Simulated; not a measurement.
# AlGaN2: the cost of one run

Method: DFT PBE, scalar-relativistic, plane waves, PAW.

6 further runs of the same task are left out: 3 that didn't finish, 3 set aside as unsound or not needed.

**1. The starting structure**

It takes space group P-4m2 (No. 115, tetragonal). Conventional cell: a = 3.168 Å, b = 3.168 Å, c = 4.463 Å, α = 90.00°, β = 90.00°, γ = 90.00°. Around Al (site symmetry -4m2) lie 4 N at 1.91 Å. Ga (site symmetry -4m2) has 4 N at 1.97 Å as nearest neighbours. N (site symmetry 2mm) is surrounded by 2 Al at 1.91 Å and 2 Ga at 1.97 Å.

Coordinates:

```cif
data_structure
_symmetry_space_group_name_H-M 'P 1'
_symmetry_Int_Tables_number 1
_cell_length_a 3.1683
_cell_length_b 3.1683
_cell_length_c 8.9263
_cell_angle_alpha 90.000
_cell_angle_beta 90.000
_cell_angle_gamma 90.000
_cell_volume 89.60
loop_
_atom_site_label
_atom_site_type_symbol
_atom_site_fract_x
_atom_site_fract_y
_atom_site_fract_z
_atom_site_occupancy
Al1 Al 0.50000 0.50000 0.25000 1
Al2 Al 0.50000 0.50000 0.75000 1
Ga1 Ga 0.00000 0.00000 0.50000 1
Ga2 Ga 0.00000 0.00000 0.00000 1
N1 N 0.50000 0.00000 0.36914 1
N2 N 0.50000 0.00000 0.86914 1
N3 N 0.00000 0.50000 0.13086 1
N4 N 0.00000 0.50000 0.63086 1
```

It goes back to an entry of the Materials Project, which need not be the stable form.

It is built from the cell relaxed beforehand with the same method (11.20 Å³/atom).

**2. The reference cell**

The cell is repeated 2 times, 8 atoms in all. Reference values: F = -10184.2208 eV; pressure 0.00 GPa; largest force 0.000 eV/Å; gap on the mesh 2.65 eV. It was computed beforehand with the settings of the runs below.

**3. Next: a frozen normal mode**

Mode 23 of the phonon run on this cell, counted from the lowest, is frozen in: each atom moves by x times its row below, so x is the largest displacement.

```
atom     ux     uy      uz
 Al1  0.000  0.000   0.000
 Al2  0.000  0.000   0.000
 Ga3  0.000  0.000   0.222
 Ga4  0.000  0.000  -0.222
  N5  0.000  0.000  -1.000
  N6  0.000  0.000   1.000
  N7  0.000  0.000   1.000
  N8  0.000  0.000  -1.000
```

**4. x = -0.300 Å**

Input file input.yaml:

```yaml
crystal:
  lattice:
    - [3.1682734819, 0.0, 0.0]
    - [0.0, 3.1682734819, 0.0]
    - [0.0, 0.0, 8.9262814617]
  atoms:
    - { symbol: Al, position: [0.5, 0.5, 0.25] }
    - { symbol: Al, position: [0.5, 0.5, 0.75] }
    - { symbol: Ga, position: [0.0, 0.0, 0.492546621] }
    - { symbol: Ga, position: [0.0, 0.0, 0.007453379] }
    - { symbol: "N", position: [0.5, 0.0, 0.4027460783] }
    - { symbol: "N", position: [0.5, 0.0, 0.8355288387] }
    - { symbol: "N", position: [0.0, 0.5, 0.0972539217] }
    - { symbol: "N", position: [0.0, 0.5, 0.6644711613] }
basis:
  ecutwfc: 420
kpoints:
  mp_grid: { grid: [8, 8, 4] }
hamiltonian:
  xc: pbe
scf:
  occupations: { method: gaussian, width: 0.05 }
output:
  forces: true
  stress: true
  eigenvalues: true
```

On the command line:

```sh
dft run input.yaml --threads 2 --pin off --max-ram 5120MiB --backend cpu --events-out ev --progress --plain --runs-dir out
```

What time and memory should one allow on 2 threads of Arm Neoverse V1, shared host?

About 6.1 s, with a peak of 0.38 GiB.
